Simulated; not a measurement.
# SiGeN (doublet): B2PLYP, RPA-PBE over vertical spin and charge gaps and displaced geometries, cc-pVDZ

How well do these functionals follow the top wave-function level for SiGeN (doublet) over vertical spin and charge gaps and displaced geometries?

Method: cc-pVDZ, all electrons in the functionals, frozen cores in the correlation of double hybrids and RPA; program: unnamed code, Gaussian basis.

To be run: B2PLYP, RPA-PBE, at charge 0, doublet; charge 0, quartet; charge 1, singlet; charge 1, triplet; displaced geometry v1; displaced geometry v2.

26 further runs of the same task are left out: 12 that didn't finish, 14 set aside as unsound or not needed.

## 1. What is computed

The geometry is a PBE0/def2-TZVP stationary point (not a proven minimum). No spin-orbit coupling is included. The filled d shell of Ge may be among the frozen orbitals whatever the setting's name suggests; the logs give the count.

3 atoms, charge 0, spin multiplicity 2.

Atoms are counted from 1 here; the program's logs count them from 0.

Bond lengths: Ge1–Si2 2.353 Å, Si2–N3 1.602 Å. Angles: Ge1–Si2–N3 180.0°.

No dispersion term is added.

The geometry shown and the zero of energy belong to the point charge 0, doublet. The yardstick, UCCSD(T), and other wave-function levels (R restricted, U unrestricted, valence and pair active spaces) come from earlier runs.

## 2. B2PLYP, charge 0, doublet

Contents of in.yaml:

```yaml
crystal:
  periodic: [false, false, false]
  atoms:
    - {symbol: Ge, position_ang: [0.000000, 0.000000, 2.102400]}
    - {symbol: Si, position_ang: [0.000000, 0.000000, -0.250300]}
    - {symbol: N, position_ang: [0.000000, 0.000000, -1.852100]}
basis:
  gaussian: {orbitals: cc-pVDZ}
magnetization: {spin_polarized: true, initial_magnetization: 1}
hamiltonian: {xc: {name: B2PLYP}}
correlation: {electrons: outside_noble_gas}
```

Run with:

```sh
> dft run in.yaml --threads 1 --pin off --events-out ev --progress --plain --max-ram 2393MiB
```

The log of the run:

```text
Functional definition: B2PLYP
  name "B2PLYP"
  cite "Grimme, J. Chem. Phys. 124, 034108 (2006) doi:10.1063/1.2148954"
  cite "Becke, Phys. Rev. A 38, 3098 (1988) doi:10.1103/PhysRevA.38.3098"
  cite "Lee, Yang & Parr, Phys. Rev. B 37, 785 (1988) doi:10.1103/PhysRevB.37.785"
  parameter a = 0.53
  parameter c = 0.27
  exchange = (1 - a)*b88_x + a*exact_x
  correlation = (1 - c)*lyp_c + c*(mp2_os + mp2_ss)
650 factors; integrals over basis functions are off by at most 6.8e-4 eV
mean field evaluation 1: about -65846.4167 eV, gradient 5.0e1 eV
mean field evaluation 2: about -65846.5126 eV, gradient 5.0e1 eV
mean field evaluation 4: about -65857.5863 eV, gradient 1.8e1 eV
mean field evaluation 8: about -65861.6450 eV, gradient 5.9e-1 eV
mean field evaluation 16: about -65861.9233 eV, gradient 1.4e0 eV
mean field evaluation 32: about -65861.8684 eV, gradient 4.4e-1 eV
mean field evaluation 64: about -65861.8941 eV, gradient 1.2e-1 eV
mean field evaluation 96: about -65861.9431 eV, gradient 5.5e-1 eV
mean field evaluation 128: about -65813.3113 eV, gradient 4.5e1 eV
mean field -65861.96261192 eV, -2420.3824831462 hartree, gradient 5.3e-6 eV, S^2 1.452742; 12 other end points of the search recorded, 0 dependent functions left out
20 core orbitals not correlated: weight in the atoms' cores, before any rotation towards them, 1.000 or more for the frozen orbitals, at most 0.000 for the correlated occupied ones
reference -65861.96273914 eV, -2420.3824878215 hartree; 7, 6 occupied and 32, 33 virtual orbitals, 650 factors
second order -10.25370152 eV of doubles, -0.00000000 eV of singles
Total energy: -65864.73123855 eV, -2420.4842282983 hartree
```

Wall time 17 s (1 thread of Arm Neoverse V2, shared host).

From the report: ⟨S²⟩ of the determinant 1.453 (pure doublet: 0.75). The determinant is far from a pure spin state, so its energy mixes those of several spin states (harmless only where they are near-degenerate, as at dissociation).

## 3. B2PLYP, charge 0, quartet

in.yaml, as its differences from that of step 2:

```diff
@@ -8,3 +8,3 @@
   gaussian: {orbitals: cc-pVDZ}
-magnetization: {spin_polarized: true, initial_magnetization: 1}
+magnetization: {spin_polarized: true, initial_magnetization: 3}
 hamiltonian: {xc: {name: B2PLYP}}
```

Launched as before.

The log of the run:

```text
Functional definition: B2PLYP
  name "B2PLYP"
  cite "Grimme, J. Chem. Phys. 124, 034108 (2006) doi:10.1063/1.2148954"
  cite "Becke, Phys. Rev. A 38, 3098 (1988) doi:10.1103/PhysRevA.38.3098"
  cite "Lee, Yang & Parr, Phys. Rev. B 37, 785 (1988) doi:10.1103/PhysRevB.37.785"
  parameter a = 0.53
  parameter c = 0.27
  exchange = (1 - a)*b88_x + a*exact_x
  correlation = (1 - c)*lyp_c + c*(mp2_os + mp2_ss)
650 factors; integrals over basis functions are off by at most 6.8e-4 eV
mean field evaluation 1: about -65849.2239 eV, gradient 4.3e1 eV
mean field evaluation 2: about -65849.3318 eV, gradient 4.3e1 eV
mean field evaluation 4: about -65858.7993 eV, gradient 1.2e1 eV
mean field evaluation 8: about -65860.9851 eV, gradient 1.0e0 eV
mean field evaluation 16: about -65861.0180 eV, gradient 1.1e-2 eV
mean field evaluation 32: about -65861.0479 eV, gradient 7.5e-1 eV
mean field evaluation 64: about -65861.0180 eV, gradient 1.1e-6 eV
mean field evaluation 96: about -65845.7691 eV, gradient 1.9e1 eV
mean field -65861.45440208 eV, -2420.3638067793 hartree, gradient 2.2e-6 eV, S^2 3.809602; 5 other end points of the search recorded, 0 dependent functions left out
20 core orbitals not correlated: weight in the atoms' cores, before any rotation towards them, 0.999 or more for the frozen orbitals, at most 0.000 for the correlated occupied ones
reference -65861.45452796 eV, -2420.3638114051 hartree; 8, 5 occupied and 31, 34 virtual orbitals, 650 factors
second order -9.25422585 eV of doubles, -0.00000000 eV of singles
Total energy: -65863.95316894 eV, -2420.4556347675 hartree
```

Run time: 12 s. Hardware: 1 thread of Arm Neoverse V2, shared host.

From the report: ⟨S²⟩ of the determinant 3.810 (pure quartet: 3.75).

From charge 0, doublet: +17.9 kcal/mol.

## 4. B2PLYP, charge 1, singlet

in.yaml, as its differences from that of step 3:

```diff
@@ -8,3 +8,4 @@
   gaussian: {orbitals: cc-pVDZ}
-magnetization: {spin_polarized: true, initial_magnetization: 3}
+total_charge: 1
+magnetization: {spin_polarized: true, initial_magnetization: 0}
 hamiltonian: {xc: {name: B2PLYP}}
```

Launched as before.

The log of the run:

```text
Functional definition: B2PLYP
  name "B2PLYP"
  cite "Grimme, J. Chem. Phys. 124, 034108 (2006) doi:10.1063/1.2148954"
  cite "Becke, Phys. Rev. A 38, 3098 (1988) doi:10.1103/PhysRevA.38.3098"
  cite "Lee, Yang & Parr, Phys. Rev. B 37, 785 (1988) doi:10.1103/PhysRevB.37.785"
  parameter a = 0.53
  parameter c = 0.27
  exchange = (1 - a)*b88_x + a*exact_x
  correlation = (1 - c)*lyp_c + c*(mp2_os + mp2_ss)
650 factors; integrals over basis functions are off by at most 6.8e-4 eV
mean field evaluation 1: about -65821.0126 eV, gradient 7.3e1 eV
mean field evaluation 2: about -65821.1569 eV, gradient 7.2e1 eV
mean field evaluation 4: about -65849.4863 eV, gradient 1.9e1 eV
mean field evaluation 8: about -65853.0351 eV, gradient 4.9e-1 eV
mean field evaluation 16: about -65853.0711 eV, gradient 2.5e-2 eV
mean field evaluation 32: about -65853.2581 eV, gradient 1.2e0 eV
mean field evaluation 64: about -65853.5215 eV, gradient 4.4e-2 eV
mean field evaluation 96: about -65853.9890 eV, gradient 7.3e-5 eV
mean field evaluation 128: about -65853.9670 eV, gradient 4.9e-1 eV
mean field evaluation 160: about -65853.1643 eV, gradient 4.4e0 eV
mean field evaluation 192: about -65823.0036 eV, gradient 2.4e1 eV
mean field evaluation 224: about -65830.1638 eV, gradient 1.5e1 eV
mean field -65853.98902719 eV, -2420.0894593124 hartree, gradient 2.2e-6 eV, S^2 1.314923; 10 other end points of the search recorded, 0 dependent functions left out
20 core orbitals not correlated: weight in the atoms' cores, before any rotation towards them, 1.000 or more for the frozen orbitals, at most 0.000 for the correlated occupied ones
reference -65853.98915256 eV, -2420.0894639194 hartree; 6, 6 occupied and 33, 33 virtual orbitals, 650 factors
second order -9.06591868 eV of doubles, -0.00000000 eV of singles
Total energy: -65856.43695060 eV, -2420.1794188384 hartree
```

Wall time 23 s (1 thread of Arm Neoverse V2, shared host).

From the report: ⟨S²⟩ of the determinant 1.315 (pure singlet: 0.00). The determinant is far from a pure spin state, so its energy mixes those of several spin states (harmless only where they are near-degenerate, as at dissociation).

From charge 0, doublet: +191.3 kcal/mol.

## 5. B2PLYP, charge 1, triplet

in.yaml, as its differences from that of step 4:

```diff
@@ -9,3 +9,3 @@
 total_charge: 1
-magnetization: {spin_polarized: true, initial_magnetization: 0}
+magnetization: {spin_polarized: true, initial_magnetization: 2}
 hamiltonian: {xc: {name: B2PLYP}}
```

Launched as before.

The log of the run:

```text
Functional definition: B2PLYP
  name "B2PLYP"
  cite "Grimme, J. Chem. Phys. 124, 034108 (2006) doi:10.1063/1.2148954"
  cite "Becke, Phys. Rev. A 38, 3098 (1988) doi:10.1103/PhysRevA.38.3098"
  cite "Lee, Yang & Parr, Phys. Rev. B 37, 785 (1988) doi:10.1103/PhysRevB.37.785"
  parameter a = 0.53
  parameter c = 0.27
  exchange = (1 - a)*b88_x + a*exact_x
  correlation = (1 - c)*lyp_c + c*(mp2_os + mp2_ss)
650 factors; integrals over basis functions are off by at most 6.8e-4 eV
mean field evaluation 1: about -65819.1315 eV, gradient 7.2e1 eV
mean field evaluation 2: about -65819.2912 eV, gradient 7.1e1 eV
mean field evaluation 4: about -65844.8375 eV, gradient 2.3e1 eV
mean field evaluation 8: about -65852.6681 eV, gradient 1.9e0 eV
mean field evaluation 16: about -65852.9561 eV, gradient 1.0e-1 eV
mean field evaluation 32: about -65852.9587 eV, gradient 3.2e-5 eV
mean field evaluation 64: about -65853.2182 eV, gradient 7.7e-1 eV
mean field evaluation 96: about -65853.5199 eV, gradient 6.5e-1 eV
mean field evaluation 128: about -65853.3511 eV, gradient 9.1e-1 eV
mean field evaluation 160: about -65823.8162 eV, gradient 2.3e1 eV
mean field evaluation 192: about -65853.5343 eV, gradient 2.6e-6 eV
mean field -65853.53432939 eV, -2420.0727494763 hartree, gradient 2.6e-6 eV, S^2 2.288088; 11 other end points of the search recorded, 0 dependent functions left out
20 core orbitals not correlated: weight in the atoms' cores, before any rotation towards them, 1.000 or more for the frozen orbitals, at most 0.000 for the correlated occupied ones
reference -65853.53445318 eV, -2420.0727540257 hartree; 7, 5 occupied and 32, 34 virtual orbitals, 650 factors
second order -8.59101238 eV of doubles, -0.00000000 eV of singles
Total energy: -65855.85402653 eV, -2420.1579967738 hartree
```

It took 20 s on 1 thread of Arm Neoverse V2, shared host.

From the report: ⟨S²⟩ of the determinant 2.288 (pure triplet: 2.00).

From charge 0, doublet: +204.7 kcal/mol.

## 6. B2PLYP, displaced geometry v1

Contents of in.yaml:

```yaml
crystal:
  periodic: [false, false, false]
  atoms:
    - {symbol: Ge, position_ang: [-0.015433, -0.009008, 2.124040]}
    - {symbol: Si, position_ang: [-0.016266, -0.025151, -0.239813]}
    - {symbol: N, position_ang: [0.031698, 0.034159, -1.884227]}
basis:
  gaussian: {orbitals: cc-pVDZ}
magnetization: {spin_polarized: true, initial_magnetization: 1}
hamiltonian: {xc: {name: B2PLYP}}
correlation: {electrons: outside_noble_gas}
```

Same command.

The log of the run:

```text
Functional definition: B2PLYP
  name "B2PLYP"
  cite "Grimme, J. Chem. Phys. 124, 034108 (2006) doi:10.1063/1.2148954"
  cite "Becke, Phys. Rev. A 38, 3098 (1988) doi:10.1103/PhysRevA.38.3098"
  cite "Lee, Yang & Parr, Phys. Rev. B 37, 785 (1988) doi:10.1103/PhysRevB.37.785"
  parameter a = 0.53
  parameter c = 0.27
  exchange = (1 - a)*b88_x + a*exact_x
  correlation = (1 - c)*lyp_c + c*(mp2_os + mp2_ss)
650 factors; integrals over basis functions are off by at most 6.4e-4 eV
mean field evaluation 1: about -65846.0605 eV, gradient 5.0e1 eV
mean field evaluation 2: about -65846.1496 eV, gradient 5.0e1 eV
mean field evaluation 4: about -65857.6490 eV, gradient 1.8e1 eV
mean field evaluation 8: about -65861.5683 eV, gradient 6.3e-1 eV
mean field evaluation 16: about -65861.9393 eV, gradient 1.4e0 eV
mean field evaluation 32: about -65861.5927 eV, gradient 1.5e0 eV
mean field evaluation 64: about -65861.8812 eV, gradient 2.1e-5 eV
mean field evaluation 96: about -65861.1991 eV, gradient 3.2e-4 eV
mean field evaluation 128: about -65861.9840 eV, gradient 8.1e-3 eV
mean field evaluation 160: about -65861.9782 eV, gradient 2.1e-1 eV
mean field evaluation 192: about -65861.1799 eV, gradient 4.7e0 eV
mean field evaluation 224: about -65861.8832 eV, gradient 2.0e0 eV
mean field evaluation 256: about -65846.4182 eV, gradient 2.3e1 eV
mean field -65861.98401496 eV, -2420.3832696937 hartree, gradient 1.5e-10 eV, S^2 1.545914; 12 other end points of the search recorded, 0 dependent functions left out
20 core orbitals not correlated: weight in the atoms' cores, before any rotation towards them, 1.000 or more for the frozen orbitals, at most 0.000 for the correlated occupied ones
reference -65861.98414091 eV, -2420.3832743223 hartree; 7, 6 occupied and 32, 33 virtual orbitals, 650 factors
second order -10.07830164 eV of doubles, -0.00000000 eV of singles
Total energy: -65864.70528236 eV, -2420.4832744259 hartree
```

Wall time 1.7 min (1 thread of Arm Neoverse V2, shared host).

From the report: ⟨S²⟩ of the determinant 1.546 (pure doublet: 0.75). The determinant is far from a pure spin state, so its energy mixes those of several spin states (harmless only where they are near-degenerate, as at dissociation).

From charge 0, doublet: +0.6 kcal/mol.

## 7. B2PLYP, displaced geometry v2

Contents of in.yaml:

```yaml
crystal:
  periodic: [false, false, false]
  atoms:
    - {symbol: Ge, position_ang: [0.084376, 0.005225, 2.097398]}
    - {symbol: Si, position_ang: [-0.080498, 0.013599, -0.243709]}
    - {symbol: N, position_ang: [-0.003878, -0.018825, -1.853689]}
basis:
  gaussian: {orbitals: cc-pVDZ}
magnetization: {spin_polarized: true, initial_magnetization: 1}
hamiltonian: {xc: {name: B2PLYP}}
correlation: {electrons: outside_noble_gas}
```

Same command.

The log of the run:

```text
Functional definition: B2PLYP
  name "B2PLYP"
  cite "Grimme, J. Chem. Phys. 124, 034108 (2006) doi:10.1063/1.2148954"
  cite "Becke, Phys. Rev. A 38, 3098 (1988) doi:10.1103/PhysRevA.38.3098"
  cite "Lee, Yang & Parr, Phys. Rev. B 37, 785 (1988) doi:10.1103/PhysRevB.37.785"
  parameter a = 0.53
  parameter c = 0.27
  exchange = (1 - a)*b88_x + a*exact_x
  correlation = (1 - c)*lyp_c + c*(mp2_os + mp2_ss)
650 factors; integrals over basis functions are off by at most 6.7e-4 eV
mean field evaluation 1: about -65846.3691 eV, gradient 5.0e1 eV
mean field evaluation 2: about -65846.4634 eV, gradient 5.0e1 eV
mean field evaluation 4: about -65857.8518 eV, gradient 1.8e1 eV
mean field evaluation 8: about -65861.6312 eV, gradient 5.5e-1 eV
mean field evaluation 16: about -65861.9402 eV, gradient 1.2e0 eV
mean field evaluation 32: about -65861.9735 eV, gradient 5.0e-10 eV
mean field evaluation 64: about -65861.8949 eV, gradient 1.1e-4 eV
mean field evaluation 96: about -65861.0325 eV, gradient 3.0e0 eV
mean field evaluation 128: about -65861.9731 eV, gradient 1.2e-2 eV
mean field evaluation 160: about -65861.9735 eV, gradient 1.8e-2 eV
mean field evaluation 192: about -65861.9704 eV, gradient 2.1e-1 eV
mean field evaluation 224: about -65845.8492 eV, gradient 2.3e1 eV
mean field -65861.97346758 eV, -2420.3828820845 hartree, gradient 1.8e-10 eV, S^2 1.477934; 12 other end points of the search recorded, 0 dependent functions left out
20 core orbitals not correlated: weight in the atoms' cores, before any rotation towards them, 1.000 or more for the frozen orbitals, at most 0.000 for the correlated occupied ones
reference -65861.97359234 eV, -2420.3828866696 hartree; 7, 6 occupied and 32, 33 virtual orbitals, 650 factors
second order -10.18659050 eV of doubles, -0.00000000 eV of singles
Total energy: -65864.72397178 eV, -2420.4839612495 hartree
```

Run time: 54 s. Hardware: 1 thread of Arm Neoverse V2, shared host.

From the report: ⟨S²⟩ of the determinant 1.478 (pure doublet: 0.75). The determinant is far from a pure spin state, so its energy mixes those of several spin states (harmless only where they are near-degenerate, as at dissociation).

From charge 0, doublet: +0.2 kcal/mol.

## 8. RPA-PBE, charge 0, doublet

Contents of in.yaml:

```yaml
crystal:
  periodic: [false, false, false]
  atoms:
    - {symbol: Ge, position_ang: [0.000000, 0.000000, 2.102400]}
    - {symbol: Si, position_ang: [0.000000, 0.000000, -0.250300]}
    - {symbol: N, position_ang: [0.000000, 0.000000, -1.852100]}
basis:
  gaussian: {orbitals: cc-pVDZ}
magnetization: {spin_polarized: true, initial_magnetization: 1}
hamiltonian: {xc: {name: PBE}}
correlation: {method: rpa, electrons: outside_noble_gas}
```

Launched as before.

The log of the run:

```text
Functional definition: PBE
  name "PBE"
  cite "Perdew, Burke & Ernzerhof, Phys. Rev. Lett. 77, 3865 (1996) doi:10.1103/PhysRevLett.77.3865"
  parent pbe
  parameter kappa = 0.804
  parameter beta = 0.06672455060314922
  exchange = pbe_x(kappa = kappa, mu = beta*pi^2/3)
  correlation = pbe_c(beta = beta)
650 factors; integrals over basis functions are off by at most 6.8e-4 eV
mean field evaluation 1: about -65844.1585 eV, gradient 6.3e1 eV
mean field evaluation 2: about -65844.1538 eV, gradient 6.3e1 eV
mean field evaluation 4: about -65860.7089 eV, gradient 2.4e1 eV
mean field evaluation 8: about -65865.7609 eV, gradient 1.5e1 eV
mean field evaluation 16: about -65867.1195 eV, gradient 8.7e-4 eV
mean field evaluation 32: about -65865.7659 eV, gradient 1.9e-6 eV
mean field evaluation 64: about -65867.1163 eV, gradient 2.4e-1 eV
mean field evaluation 96: about -65857.3355 eV, gradient 2.9e1 eV
mean field evaluation 128: about -65865.5079 eV, gradient 1.6e0 eV
mean field evaluation 160: about -65867.1192 eV, gradient 1.8e-1 eV
mean field -65867.11954539 eV, -2420.5719969560 hartree, gradient 3.0e-6 eV, S^2 0.762451; 12 other end points of the search recorded, 0 dependent functions left out
20 core orbitals not correlated: weight in the atoms' cores, before any rotation towards them, 0.999 or more for the frozen orbitals, at most 0.000 for the correlated occupied ones
reference -65810.82029774 eV, -2418.5030377657 hartree; 7, 6 occupied and 32, 33 virtual orbitals, 650 factors
Total energy: -65826.02401341 eV, -2419.0617640112 hartree
```

It took 14 s on 1 thread of Arm Neoverse V2, shared host.

From the report: ⟨S²⟩ of the determinant 0.762 (pure doublet: 0.75).

## 9. RPA-PBE, charge 0, quartet

in.yaml, as its differences from that of step 8:

```diff
@@ -8,3 +8,3 @@
   gaussian: {orbitals: cc-pVDZ}
-magnetization: {spin_polarized: true, initial_magnetization: 1}
+magnetization: {spin_polarized: true, initial_magnetization: 3}
 hamiltonian: {xc: {name: PBE}}
```

The command is unchanged.

The log of the run:

```text
Functional definition: PBE
  name "PBE"
  cite "Perdew, Burke & Ernzerhof, Phys. Rev. Lett. 77, 3865 (1996) doi:10.1103/PhysRevLett.77.3865"
  parent pbe
  parameter kappa = 0.804
  parameter beta = 0.06672455060314922
  exchange = pbe_x(kappa = kappa, mu = beta*pi^2/3)
  correlation = pbe_c(beta = beta)
650 factors; integrals over basis functions are off by at most 6.8e-4 eV
mean field evaluation 1: about -65844.6863 eV, gradient 6.1e1 eV
mean field evaluation 2: about -65844.6824 eV, gradient 6.1e1 eV
mean field evaluation 4: about -65859.9136 eV, gradient 3.2e1 eV
mean field evaluation 8: about -65866.0286 eV, gradient 1.3e0 eV
mean field evaluation 16: about -65866.0390 eV, gradient 5.7e-4 eV
mean field evaluation 32: about -65866.0492 eV, gradient 1.1e-1 eV
mean field evaluation 64: about -65863.3254 eV, gradient 7.4e0 eV
mean field evaluation 96: about -65866.0563 eV, gradient 6.5e-2 eV
mean field evaluation 128: about -65866.0612 eV, gradient 9.5e-2 eV
mean field -65866.06136754 eV, -2420.5331096372 hartree, gradient 2.6e-6 eV, S^2 3.768508; 10 other end points of the search recorded, 0 dependent functions left out
20 core orbitals not correlated: weight in the atoms' cores, before any rotation towards them, 0.999 or more for the frozen orbitals, at most 0.000 for the correlated occupied ones
reference -65811.04663261 eV, -2418.5113554187 hartree; 8, 5 occupied and 31, 34 virtual orbitals, 650 factors
Total energy: -65824.88145748 eV, -2419.0197758552 hartree
```

It took 15 s on 1 thread of Arm Neoverse V2, shared host.

From the report: ⟨S²⟩ of the determinant 3.769 (pure quartet: 3.75).

From charge 0, doublet: +26.3 kcal/mol.

## 10. RPA-PBE, charge 1, singlet

in.yaml, as its differences from that of step 9:

```diff
@@ -8,3 +8,4 @@
   gaussian: {orbitals: cc-pVDZ}
-magnetization: {spin_polarized: true, initial_magnetization: 3}
+total_charge: 1
+magnetization: {spin_polarized: true, initial_magnetization: 0}
 hamiltonian: {xc: {name: PBE}}
```

The command is unchanged.

The log of the run:

```text
Functional definition: PBE
  name "PBE"
  cite "Perdew, Burke & Ernzerhof, Phys. Rev. Lett. 77, 3865 (1996) doi:10.1103/PhysRevLett.77.3865"
  parent pbe
  parameter kappa = 0.804
  parameter beta = 0.06672455060314922
  exchange = pbe_x(kappa = kappa, mu = beta*pi^2/3)
  correlation = pbe_c(beta = beta)
650 factors; integrals over basis functions are off by at most 6.8e-4 eV
mean field evaluation 1: about -65812.8793 eV, gradient 8.7e1 eV
mean field evaluation 2: about -65812.8728 eV, gradient 8.7e1 eV
mean field evaluation 4: about -65769.0972 eV, gradient 8.7e1 eV
mean field evaluation 8: about -65857.3339 eV, gradient 1.5e1 eV
mean field evaluation 16: about -65858.7966 eV, gradient 9.4e-4 eV
mean field evaluation 32: about -65857.1717 eV, gradient 6.0e0 eV
mean field evaluation 64: about -65858.8216 eV, gradient 4.6e-2 eV
mean field evaluation 96: about -65857.1714 eV, gradient 6.0e0 eV
mean field evaluation 128: about -65858.8205 eV, gradient 4.0e-1 eV
mean field evaluation 160: about -65858.7935 eV, gradient 2.0e-1 eV
mean field -65858.82214142 eV, -2420.2670729842 hartree, gradient 9.6e-6 eV, S^2 0.339111; 12 other end points of the search recorded, 0 dependent functions left out
20 core orbitals not correlated: weight in the atoms' cores, before any rotation towards them, 0.999 or more for the frozen orbitals, at most 0.000 for the correlated occupied ones
reference -65802.84045363 eV, -2418.2097839037 hartree; 6, 6 occupied and 33, 33 virtual orbitals, 650 factors
Total energy: -65817.85810817 eV, -2418.7616725286 hartree
```

Wall time 16 s (1 thread of Arm Neoverse V2, shared host).

From the report: ⟨S²⟩ of the determinant 0.339 (pure singlet: 0.00).

From charge 0, doublet: +188.3 kcal/mol.

(Part 1 of 2 ends here.)
